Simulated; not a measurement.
# P: one candidate of a structure search, part 2 of 3

Aim: relax a trial structure of P and see where it ends.

DFT PBE, scalar-relativistic, plane waves, PAW.

## (3) Rough relaxation on the coarse mesh

input.yaml reads:

```yaml
crystal:
  lattice:
    - [3.59840424, 0.0, 0.0]
    - [-1.79920212, 3.11630949, 0.0]
    - [0.0, 0.0, 16.96879054]
  atoms:
    - { symbol: P, position: [0.33333333, 0.66666667, 0.91154808] }
    - { symbol: P, position: [0.66666667, 0.33333333, 0.41154808] }
    - { symbol: P, position: [0.66666667, 0.33333333, 0.75] }
    - { symbol: P, position: [0.33333333, 0.66666667, 0.58845192] }
    - { symbol: P, position: [0.66666667, 0.33333333, 0.08845192] }
    - { symbol: P, position: [0.33333333, 0.66666667, 0.25] }
    - { symbol: P, position: [0.66666667, 0.33333333, 0.61995381] }
    - { symbol: P, position: [0.66666667, 0.33333333, 0.88004619] }
    - { symbol: P, position: [0.33333333, 0.66666667, 0.38004619] }
    - { symbol: P, position: [0.33333333, 0.66666667, 0.11995381] }
basis:
  ecutwfc: 420
kpoints:
  mp_grid: { grid: [6, 6, 1] }
hamiltonian:
  xc: pbe
scf:
  occupations: { method: gaussian, width: 0.1 }
  lower_state_search: "off"
output:
  forces: true
  stress: true
  eigenvalues: true
relax:
  adjacent_minimum: "off"
  f_tol: 0.04
  max_steps: 70
  cell: { stress_tol: 0.4 }
```

Launch:

```
$ dft run input.yaml --threads 1 --pin off --max-ram 2560MiB --backend cpu --events-out ev --progress --plain --runs-dir out
```

Standard output:

```text
Warning: RAYON_NUM_THREADS=1 ignored (pool sized by the plan → 1); use --threads N
Engine: dft, x86_64-unknown-linux-gnu
Pseudopotentials: kind: paw
Pseudopotential: P, paw, valence charge 5, recommended cutoff 420 eV (normal), P.paw
Functional definition: PBE
  parameter kappa = 0.804
  parameter beta = 0.06672455060314922
  exchange = pbe_x(kappa = kappa, mu = beta*pi^2/3)
  correlation = pbe_c(beta = beta)
Crystal: 10 atoms, lattice volume = 190.284 Å³
Basis set: ecut = 420 eV, 3669 PW (Γ), exchange–correlation on 50×50×240 points (8 copies of the dense FFT grid, shifted against one another)
Bands: 35, of which v1, the nominal top of the filled ones, is band 25 counted from 1 (24 counted from 0)
Symmetry: 24 space group operations
Space group: P63/mmc (ITA 194), of the structure as read, at distance tolerance 5.8e-5 Å
k-points: 7 of 36
Non-local potential: P, projectors of the file, l = 0: 2, l = 1: 2, l = 2: 2
PAW form: soft (Blöchl's): semilocal exchange-correlation on the pseudo side does not see the compensation charge
PAW one-centre angular grid: P, 110 points (default); XC on 64 Gauss nodes
Initial density: superposition of atomic densities (neutral atoms: chi_scale 0, normalization atom), corrected by the library's trained network
Initial wavefunctions: pseudopotential atomic-orbital guess
Functional: x = pbe(κ = 0.804, μ = 0.2195149727645171), c = pbe(β = 0.06672455060314922)
SCF iter   1: F=—  HF=-7549.032758 eV  |F-HF|=—  |Δ(HF+E_count)|=         —  Δρ=7.28e-3  dr2=4.19e-1  ethr=1.77e-3  ⟨swp⟩=8.7  Hψ=1487  notcnv=0  defer=1
preconditioner: auto → Kerker (q_TF=auto, 2.183 Å⁻¹)  [metal: Δε(μ)=0.023 eV  Ē_g=8.811 eV  σ=0.100 eV  W_gap=0.13  n_scr=40 (ndim 8)  ℏωp=19.0 eV  f_vac=0.000  D(μ)=9.74/eV (n_scr^D=94)]
SCF iter   2: F=—  HF=-7548.995976 eV  |F-HF|=—  |Δ(HF+E_count)|=   3.68e-2  Δρ=3.93e-3  dr2=1.35e-1  ethr=8.38e-4  ⟨swp⟩=1.4  Hψ=309  notcnv=0  defer=2
SCF iter   3: F=—  HF=-7548.979107 eV  |F-HF|=—  |Δ(HF+E_count)|=   1.69e-2  Δρ=7.77e-4  dr2=3.57e-3  ethr=2.69e-4  ⟨swp⟩=2.3  Hψ=354  notcnv=0  defer=2
SCF iter   4: F=—  HF=-7548.979116 eV  |F-HF|=—  |Δ(HF+E_count)|=   9.14e-6  Δρ=2.74e-4  dr2=3.70e-4  ethr=7.14e-6  ⟨swp⟩=2.4  Hψ=426  notcnv=0  defer=2
SCF iter   5: F=—  HF=-7548.979178 eV  |F-HF|=—  |Δ(HF+E_count)|=   6.14e-5  Δρ=8.95e-5  dr2=3.80e-5  ethr=7.41e-7  ⟨swp⟩=2.3  Hψ=376  notcnv=0  defer=2
SCF iter   6: F=—  HF=-7548.979181 eV  |F-HF|=—  |Δ(HF+E_count)|=   3.55e-6  Δρ=2.50e-5  dr2=3.47e-6  ethr=7.60e-8  ⟨swp⟩=2.4  Hψ=411  notcnv=0  defer=5
SCF iter   7: F=—  HF=-7548.979183 eV  |F-HF|=—  |Δ(HF+E_count)|=   1.23e-6  Δρ=8.37e-6  dr2=4.43e-7  ethr=6.94e-9  ⟨swp⟩=2.1  Hψ=366  notcnv=0  defer=5
SCF iter   8: F=-7548.979183 eV  HF=-7548.979183 eV  |F-HF|=2.03e-9  |Δ(HF+E_count)|=   1.59e-7  Δρ=2.23e-6  dr2=1.45e-8  ethr=2.00e-10  ⟨swp⟩=14.0  Hψ=1468  notcnv=0
SCF 1 converged in 8 iterations: F = -7548.979183 eV  dr2 = 1.45e-8
relax step   1: F+E_penalty+E_count = -7548.97918273 eV  Δ(F+E_penalty+E_count) = +0.000e0 eV  max|allowed force component| = 2.109e0 eV/Å  Δτ_max = 0.0000 Å  P = +9.358 GPa  Ω = 190.284 Å³  (8 SCF iters, dr2 threshold 1.00e-7 eV, accepted)
Crystal: 10 atoms, lattice volume = 196.679 Å³
Basis set: ecut = 420 eV, 3785 PW (Γ), exchange–correlation on 50×50×240 points (8 copies of the dense FFT grid, shifted against one another)
Initial density: handed on by an earlier stage of this run
Initial wavefunctions: those handed on with the density
iter 1 solved again at ethr=2.56e-4 eV; its pass at ethr=3.10e-3 eV (dr2=1.28e-1 eV) is discarded
SCF iter   1: F=—  HF=-7551.133586 eV  |F-HF|=—  |Δ(HF+E_count)|=         —  Δρ=7.24e-3  dr2=1.25e-1  ethr=2.56e-4  ⟨swp⟩=1.6  Hψ=1728  notcnv=0
preconditioner: auto → Resta (q_TF=auto, 2.172 Å⁻¹)  ε∞=5.8  [insulator: Δε(μ)=0.114 eV  Ē_g=8.563 eV  σ=0.100 eV  W_gap=0.52  n_scr=42 (ndim 8)  ℏωp=18.7 eV  f_vac=0.000  D(μ)=3.11/eV (n_scr^D=8)  ε∞_Penn≈5.8]
SCF iter   2: F=—  HF=-7551.107543 eV  |F-HF|=—  |Δ(HF+E_count)|=   2.60e-2  Δρ=3.87e-3  dr2=3.30e-2  ethr=2.51e-4  ⟨swp⟩=1.7  Hψ=263  notcnv=0
SCF iter   3: F=—  HF=-7551.099565 eV  |F-HF|=—  |Δ(HF+E_count)|=   7.98e-3  Δρ=5.20e-4  dr2=6.14e-4  ethr=6.60e-5  ⟨swp⟩=2.6  Hψ=458  notcnv=0
SCF iter   4: F=—  HF=-7551.099672 eV  |F-HF|=—  |Δ(HF+E_count)|=   1.07e-4  Δρ=1.27e-4  dr2=7.45e-5  ethr=1.23e-6  ⟨swp⟩=2.4  Hψ=451  notcnv=0
SCF iter   5: F=—  HF=-7551.099675 eV  |F-HF|=—  |Δ(HF+E_count)|=   3.60e-6  Δρ=3.90e-5  dr2=4.20e-6  ethr=1.49e-7  ⟨swp⟩=2.7  Hψ=446  notcnv=0
SCF iter   6: F=-7551.099678 eV  HF=-7551.099679 eV  |F-HF|=2.75e-7  |Δ(HF+E_count)|=   3.37e-6  Δρ=1.21e-5  dr2=5.84e-7  ethr=2.00e-9  ⟨swp⟩=11.6  Hψ=1376  notcnv=0
the search or the solves at the SCF's close seem to have found levels that the self-consistency loop had missed (the run counts 1). By its estimate they hold under 1e-12 electrons; where the run keeps them, the occupations were computed again with them
SCF 2 converged in 6 iterations: F = -7551.099678 eV  dr2 = 5.84e-7
relax step   2: F+E_penalty+E_count = -7551.09967846 eV  Δ(F+E_penalty+E_count) = -2.120e0 eV  max|allowed force component| = 1.334e0 eV/Å  Δτ_max = 0.1568 Å  P = +1.840 GPa  Ω = 196.679 Å³  energy of the carried Pulay correction = -9.717e-4 eV  (6 SCF iters, dr2 threshold 1.00e-6 eV, accepted)
Crystal: 10 atoms, lattice volume = 193.480 Å³
Basis set: ecut = 420 eV, 3765 PW (Γ), exchange–correlation on 50×50×240 points (8 copies of the dense FFT grid, shifted against one another)
iter 1 solved again at ethr=2.44e-4 eV; its pass at ethr=3.10e-3 eV (dr2=1.22e-1 eV) is discarded
SCF iter   1: F=—  HF=-7552.538985 eV  |F-HF|=—  |Δ(HF+E_count)|=         —  Δρ=7.55e-3  dr2=1.22e-1  ethr=2.44e-4  ⟨swp⟩=1.7  Hψ=1768  notcnv=0
preconditioner: auto → Resta (q_TF=auto, 2.177 Å⁻¹)  ε∞=6.1  [insulator: Δε(μ)=0.141 eV  Ē_g=8.396 eV  σ=0.100 eV  W_gap=0.68  n_scr=30 (ndim 8)  ℏωp=18.9 eV  f_vac=0.000  D(μ)=3.07/eV (n_scr^D=10)  ε∞_Penn≈6.1]
SCF iter   2: F=—  HF=-7552.529280 eV  |F-HF|=—  |Δ(HF+E_count)|=   9.70e-3  Δρ=4.10e-3  dr2=2.56e-2  ethr=2.43e-4  ⟨swp⟩=1.1  Hψ=248  notcnv=0
SCF iter   3: F=—  HF=-7552.528184 eV  |F-HF|=—  |Δ(HF+E_count)|=   1.10e-3  Δρ=5.56e-4  dr2=8.00e-4  ethr=5.13e-5  ⟨swp⟩=2.6  Hψ=404  notcnv=0
SCF iter   4: F=—  HF=-7552.528338 eV  |F-HF|=—  |Δ(HF+E_count)|=   1.54e-4  Δρ=1.19e-4  dr2=8.52e-5  ethr=1.60e-6  ⟨swp⟩=2.3  Hψ=400  notcnv=0
SCF iter   5: F=—  HF=-7552.528348 eV  |F-HF|=—  |Δ(HF+E_count)|=   1.02e-5  Δρ=3.36e-5  dr2=8.50e-6  ethr=1.70e-7  ⟨swp⟩=2.3  Hψ=368  notcnv=0
SCF iter   6: F=-7552.528348 eV  HF=-7552.528349 eV  |F-HF|=2.24e-7  |Δ(HF+E_count)|=   7.57e-7  Δρ=9.07e-6  dr2=3.99e-7  ethr=2.00e-9  ⟨swp⟩=9.6  Hψ=1334  notcnv=0
the search or the solves at the SCF's close seem to have found levels that the self-consistency loop had missed (the run counts 1). By its estimate they hold under 1e-12 electrons; where the run keeps them, the occupations were computed again with them
SCF 3 converged in 6 iterations: F = -7552.528348 eV  dr2 = 3.99e-7
relax step   3: F+E_penalty+E_count = -7552.52834832 eV  Δ(F+E_penalty+E_count) = -1.429e0 eV  max|allowed force component| = 4.929e-1 eV/Å  Δτ_max = 0.1787 Å  P = +0.173 GPa  Ω = 193.480 Å³  energy of the carried Pulay correction = -4.897e-4 eV  (6 SCF iters, dr2 threshold 1.00e-6 eV, accepted)
[... from here on, the SCF cycles and remarks between the steps are left out ...]
relax step   4: F+E_penalty+E_count = -7552.97031823 eV  Δ(F+E_penalty+E_count) = -4.420e-1 eV  max|allowed force component| = 1.668e0 eV/Å  Δτ_max = 0.0577 Å  P = -1.452 GPa  Ω = 189.335 Å³  energy of the carried Pulay correction = +1.469e-4 eV  (6 SCF iters, dr2 threshold 1.00e-6 eV, accepted)
relax step   5: F+E_penalty+E_count = -7553.41000169 eV  Δ(F+E_penalty+E_count) = -4.397e-1 eV  max|allowed force component| = 1.937e-1 eV/Å  Δτ_max = 0.0519 Å  P = +0.525 GPa  Ω = 187.066 Å³  energy of the carried Pulay correction = +5.013e-4 eV  (7 SCF iters, dr2 threshold 1.00e-6 eV, accepted)
relax step   6: F+E_penalty+E_count = -7553.42322206 eV  Δ(F+E_penalty+E_count) = -1.322e-2 eV  max|allowed force component| = 6.955e-2 eV/Å  Δτ_max = 0.0255 Å  P = +0.385 GPa  Ω = 188.719 Å³  energy of the carried Pulay correction = +2.428e-4 eV  (6 SCF iters, dr2 threshold 1.00e-6 eV, accepted)
relax step   7: F+E_penalty+E_count = -7553.42228538 eV  Δ(F+E_penalty+E_count) = +9.367e-4 eV  max|allowed force component| = 5.743e-2 eV/Å  Δτ_max = 0.0189 Å  P = -0.505 GPa  Ω = 190.747 Å³  energy of the carried Pulay correction = -7.149e-5 eV  (6 SCF iters, dr2 threshold 1.00e-6 eV, rejected (line search))
relax step   8: F+E_penalty+E_count = -7553.42634380 eV  Δ(F+E_penalty+E_count) = -3.122e-3 eV  max|allowed force component| = 5.820e-3 eV/Å  Δτ_max = 0.0091 Å  P = +0.001 GPa  Ω = 189.510 Å³  energy of the carried Pulay correction = +1.197e-4 eV  (7 SCF iters, accepted)
relax step   9: F+E_penalty+E_count = -7553.47073515 eV  Δ(F+E_penalty+E_count) = -4.439e-2 eV  max|allowed force component| = 5.233e-3 eV/Å  Δτ_max = 0.0000 Å  P = +0.287 GPa  Ω = 189.510 Å³  stress off target by 7.82e-1 GPa  SCF on the basis re-selected at this cell (its energy is not comparable with the rows above)  (6 SCF iters)
relax step  10: F+E_penalty+E_count = -7553.47849064 eV  Δ(F+E_penalty+E_count) = -7.755e-3 eV  max|allowed force component| = 2.268e-2 eV/Å  Δτ_max = 0.0233 Å  P = +0.114 GPa  Ω = 191.271 Å³  energy of the carried Pulay correction = -2.211e-4 eV  (6 SCF iters, dr2 threshold 1.00e-6 eV, accepted)
relax step  11: F+E_penalty+E_count = -7553.47571387 eV  Δ(F+E_penalty+E_count) = +2.777e-3 eV  max|allowed force component| = 1.269e-1 eV/Å  Δτ_max = 0.0156 Å  P = +0.377 GPa  Ω = 190.471 Å³  energy of the carried Pulay correction = -7.716e-5 eV  (6 SCF iters, dr2 threshold 5.22e-7 eV, rejected (line search))
relax step  12: F+E_penalty+E_count = -7553.48143849 eV  Δ(F+E_penalty+E_count) = -2.948e-3 eV  max|allowed force component| = 8.535e-3 eV/Å  Δτ_max = 0.0094 Å  P = +0.061 GPa  Ω = 191.876 Å³  energy of the carried Pulay correction = -2.912e-4 eV  (7 SCF iters, accepted)
relax step  13: F+E_penalty+E_count = -7553.48416124 eV  Δ(F+E_penalty+E_count) = -2.723e-3 eV  max|allowed force component| = 2.957e-2 eV/Å  Δτ_max = 0.0310 Å  P = -0.019 GPa  Ω = 193.728 Å³  energy of the carried Pulay correction = -5.099e-4 eV  (7 SCF iters, accepted)
Basis set: ecut = 420 eV, 3837 PW (Γ), exchange–correlation on 48×48×288 points (8 copies of the dense FFT grid, shifted against one another)
iter 1 solved again at ethr=4.27e-7 eV; its pass at ethr=3.10e-3 eV (dr2=2.13e-4 eV) is discarded
SCF iter   1: F=—  HF=-7553.485193 eV  |F-HF|=—  |Δ(HF+E_count)|=         —  Δρ=3.43e-5  dr2=2.09e-7  ethr=4.27e-7  ⟨swp⟩=3.9  Hψ=2225  notcnv=0
eigensolver tolerance schedule: the retry pair's looser diagonalisation over-reported the residual by 1021.21 of it (diagonalisation noise at 0.16 of the residual, at the tolerance the schedule requests for it); recorded, not acted on — ethr = c·dr2/N_el stays at c = 1.0e-1
preconditioner: auto → Kerker (q_TF=auto, 2.177 Å⁻¹)  [metal: Δε(μ)=0.125 eV  Ē_g=8.509 eV  σ=0.100 eV  W_gap=0.47  n_scr=14 (ndim 8)  ℏωp=18.9 eV  f_vac=0.000  D(μ)=3.91/eV (n_scr^D=12)]
SCF iter   2: F=—  HF=-7553.485173 eV  |F-HF|=—  |Δ(HF+E_count)|=   1.97e-5  Δρ=1.84e-5  dr2=6.15e-8  ethr=4.18e-10  ⟨swp⟩=3.3  Hψ=525  notcnv=0
SCF iter   3: F=-7553.485174 eV  HF=-7553.485174 eV  |F-HF|=5.05e-10  |Δ(HF+E_count)|=   7.33e-7  Δρ=5.86e-7  dr2=9.77e-10  ethr=1.28e-11  ⟨swp⟩=7.7  Hψ=1382  notcnv=0
SCF 14 converged in 3 iterations: F = -7553.485174 eV  dr2 = 9.77e-10
relax step  14: F+E_penalty+E_count = -7553.48517384 eV  Δ(F+E_penalty+E_count) = -1.013e-3 eV  max|allowed force component| = 2.962e-2 eV/Å  Δτ_max = 0.0000 Å  P = -0.007 GPa  Ω = 193.728 Å³  stress off target by 1.60e-1 GPa  SCF on the basis re-selected at this cell (its energy is not comparable with the rows above)  (3 SCF iters)
basis re-selected at this cell: Δ(F+E_penalty+E_count) = -1.013e-3 eV, ΔP = +0.012 GPa vs the last step (what re-selecting the basis moved, of the pressure what is left beyond the Pulay correction that the steps carried, after the strain that the cell walked since its last selection, with what the two solves' SCF thresholds leave and, on support functions, any second-order correction that the steps lacked; it is no measure of the basis error at this ecutwfc). The dense FFT grid was sized anew with the basis: this SCF ran on 24×24×144 points, the steps before it on 24×24×135, so part of this shift can come from that change (see relax.cell in the input reference). This SCF's stress stands 1.60e-1 GPa from its target on what of the cell is left free (relax.cell.stress_tol is 4.00e-1 GPa) and its largest allowed force component is 2.96e-2 eV/Å (relax.f_tol is 4.00e-2 eV/Å): within both
SCF converged after 3 iterations
Free energy (F): -7553.485174 eV
Harris-Foulkes:  -7553.485174 eV  (|F-HF|=5.05e-10)
Internal energy: -7553.465605 eV  (E = F + TS)
E sigma→0 (E₀):  -7553.475389 eV
Entropy (-TS):   -0.019569 eV (-1.957 meV/atom)
Fermi energy:    7.600165 eV
--- Per-component energies (eV) ---
  E_band       = 39.651056
  E_kinetic    = 692.083305
  E_local      = -677.613216  (includes V_loc(G=0)·N_el)
  E_nonlocal   = 338.536529
  E_hartree    = 180.778020
  E_xc         = -608.735797
  E_vxc        = -599.854704  (∫ρ·V_xc dr)
  E_paw        = -5692.931010  (= ΣΔE_a)
  E_vpaw       = -75.056807  (= ΣTr[D̂ρ^β])
  E_aug_tail   = 0.000033  (compensation charges beyond the density's cutoff)
  E_ewald      = -1785.583469
  E_smearing   = -0.019569  (= −TS)
  E_closure    = -0.000000  (closes the sum)
  Σ components = -7553.485174   (vs F -7553.485174, Δ=0.00e0)
--- Forces (eV/Å), atoms counted from 1 ---
  atom   1  P     -0.00000000    -0.00000000    -0.02962066
  atom   2  P      0.00000000     0.00000000    -0.02962066
  atom   3  P     -0.00000000     0.00000000     0.00000000
  atom   4  P      0.00000000    -0.00000000     0.02962066
  atom   5  P      0.00000000     0.00000000     0.02962066
  atom   6  P      0.00000000    -0.00000000     0.00000000
  atom   7  P      0.00000000     0.00000000    -0.02135052
  atom   8  P     -0.00000000     0.00000000     0.02135052
  atom   9  P     -0.00000000    -0.00000000     0.02135052
  atom  10  P      0.00000000    -0.00000000    -0.02135052
  max |Σ_I F_I| component: 6.01e-17 eV/Å
--- Stress (GPa, compression-positive) ---
        0.069643      -0.000000       0.000000
        0.000000       0.069643       0.000000
        0.000000       0.000000      -0.160082
  P = ⅓ Tr σ = -0.0069 GPa (-0.069 kbar)
--- Band table (eV; the first three rows and the last of 7) ---
  k-point 0: bands = ["-8.4965", "-8.4404", "-8.3809", "-8.3173", "-4.3644", "-4.2684", "-1.8886", "-1.2382", "-0.3816", "0.8003", "2.7321", "4.4033", "5.5062", "5.5543", "5.5543", "5.5825", "5.5825", "5.6157", "5.6157", "5.6459", "5.6459", "7.3648", "9.1200", "9.1200", "9.1323", "9.1323", "9.3862", "9.5767", "9.5954", "9.6017", "9.6017", "9.6192", "9.6192", "9.6240", "10.0778"]
  k-point 1: bands = ["-8.0564", "-7.9980", "-7.9428", "-7.8765", "-4.0226", "-3.9283", "-1.5931", "-1.0022", "-0.0793", "0.9097", "3.0114", "3.0240", "3.0930", "3.1238", "3.2575", "4.6653", "4.7763", "4.8030", "4.8488", "4.8776", "5.7817", "6.8056", "7.5210", "8.0510", "8.5396", "8.6570", "9.0277", "9.0733", "9.1100", "9.1991", "10.0648", "10.4041", "10.5517", "10.7156", "11.0047"]
  k-point 2: bands = ["-6.7937", "-6.7240", "-6.6877", "-6.6088", "-3.2386", "-3.1539", "-1.6478", "-1.5377", "-0.8685", "-0.8124", "0.7917", "1.0882", "1.6342", "2.7092", "3.5515", "3.7875", "3.8128", "3.8679", "3.8955", "4.4958", "4.5601", "4.6976", "6.3054", "6.4714", "7.1827", "7.5988", "7.8578", "8.2975", "8.3978", "8.4457", "8.7985", "9.4967", "10.3715", "10.6482", "10.7326"]
  k-point 6: bands = ["-4.3894", "-4.3894", "-4.1051", "-4.1051", "-3.8283", "-3.8283", "-3.8189", "-3.8189", "-1.5213", "-1.5213", "0.3322", "0.3709", "0.4583", "0.5025", "1.9935", "1.9935", "3.4607", "3.4607", "3.8921", "3.8921", "4.7314", "4.8207", "4.9144", "4.9144", "5.5928", "5.5928", "7.1480", "8.0001", "8.1030", "8.7330", "8.7330", "9.1978", "10.6392", "10.6392", "11.2869"]
--- Relaxed structure (12 steps of the walk, 10 accepted, 2 SCFs on fresh bases) ---
  F+E_penalty+E_count = -7553.48517384 eV   max|allowed force component| = 2.962e-2 eV/Å   (the final SCF, on the basis selected at the relaxed cell)
  cell:  # Å, volume = 193.7276 Å³
    - [3.281578664656556, 0.0, 0.0]
    - [-1.640789332328278, 2.8419304881095933, 0.0]
    - [0.0, 0.0, 20.77281111859014]
  atoms:
    - { symbol: P, position: [0.33333333333333337, 0.6666666666666667, 0.9267068342926742] }
    - { symbol: P, position: [0.6666666666666665, 0.33333333333333337, 0.4267068342926746] }
    - { symbol: P, position: [0.6666666666666665, 0.33333333333333337, 0.7499999999999999] }
    - { symbol: P, position: [0.33333333333333337, 0.6666666666666667, 0.5732931657073255] }
    - { symbol: P, position: [0.6666666666666665, 0.33333333333333337, 0.07329316570732537] }
    - { symbol: P, position: [0.33333333333333337, 0.6666666666666667, 0.24999999999999997] }
    - { symbol: P, position: [0.6666666666666665, 0.33333333333333337, 0.632538674415443] }
    - { symbol: P, position: [0.6666666666666665, 0.33333333333333337, 0.8674613255845567] }
    - { symbol: P, position: [0.33333333333333337, 0.6666666666666667, 0.3674613255845568] }
    - { symbol: P, position: [0.33333333333333337, 0.6666666666666667, 0.13253867441544312] }
```

Wall time 27 s (1 thread of Intel Xeon 6975P-C (Granite Rapids), shared host); peak memory 0.43 GiB.

Relaxation path:

```
step  energy from step 1 (eV/cell)  largest force component (eV/Å)  pressure (GPa)  volume (Å³)
   1                        0.0000                          2.1087            9.36       190.28
   2                       -2.1205                          1.3340            1.84       196.68
   3                       -3.5492                          0.4929            0.17       193.48
   4                       -3.9911                          1.6680           -1.45       189.34
   5                       -4.4308                          0.1937            0.52       187.07
   6                       -4.4440                          0.0695            0.38       188.72
   7                       -4.4431                          0.0574           -0.51       190.75
   8                       -4.4472                          0.0058            0.00       189.51
   9                       -4.4916                          0.0052            0.29       189.51
  10                       -4.4993                          0.0227            0.11       191.27
  11                       -4.4965                          0.1269            0.38       190.47
  12                       -4.5023                          0.0085            0.06       191.88
  13                       -4.5050                          0.0296           -0.02       193.73
  14                       -4.5060                          0.0296           -0.01       193.73
```

Step 1 is the start. Steps 9, 14 each repeat the geometry before them on a plane-wave basis chosen anew, so the energy can jump there without any move. Steps 7, 11 were tried and not accepted.

|  | before | after | change |
| --- | --- | --- | --- |
| a (Å) | 3.598 | 3.282 | -8.8 % |
| b (Å) | 3.598 | 3.282 | -8.8 % |
| c (Å) | 16.969 | 20.773 | +22.4 % |
| volume (Å³/atom) | 19.03 | 19.37 | +1.8 % |
| shortest distance (Å) | 2.145 | 2.259 | +5.3 % |
| space group (0.01 Å) | P6_3/mmc | P6_3/mmc | same |

The run keeps the 24 symmetry operations of the start, so it could not have lowered the symmetry.

[end of part 2 of 3]
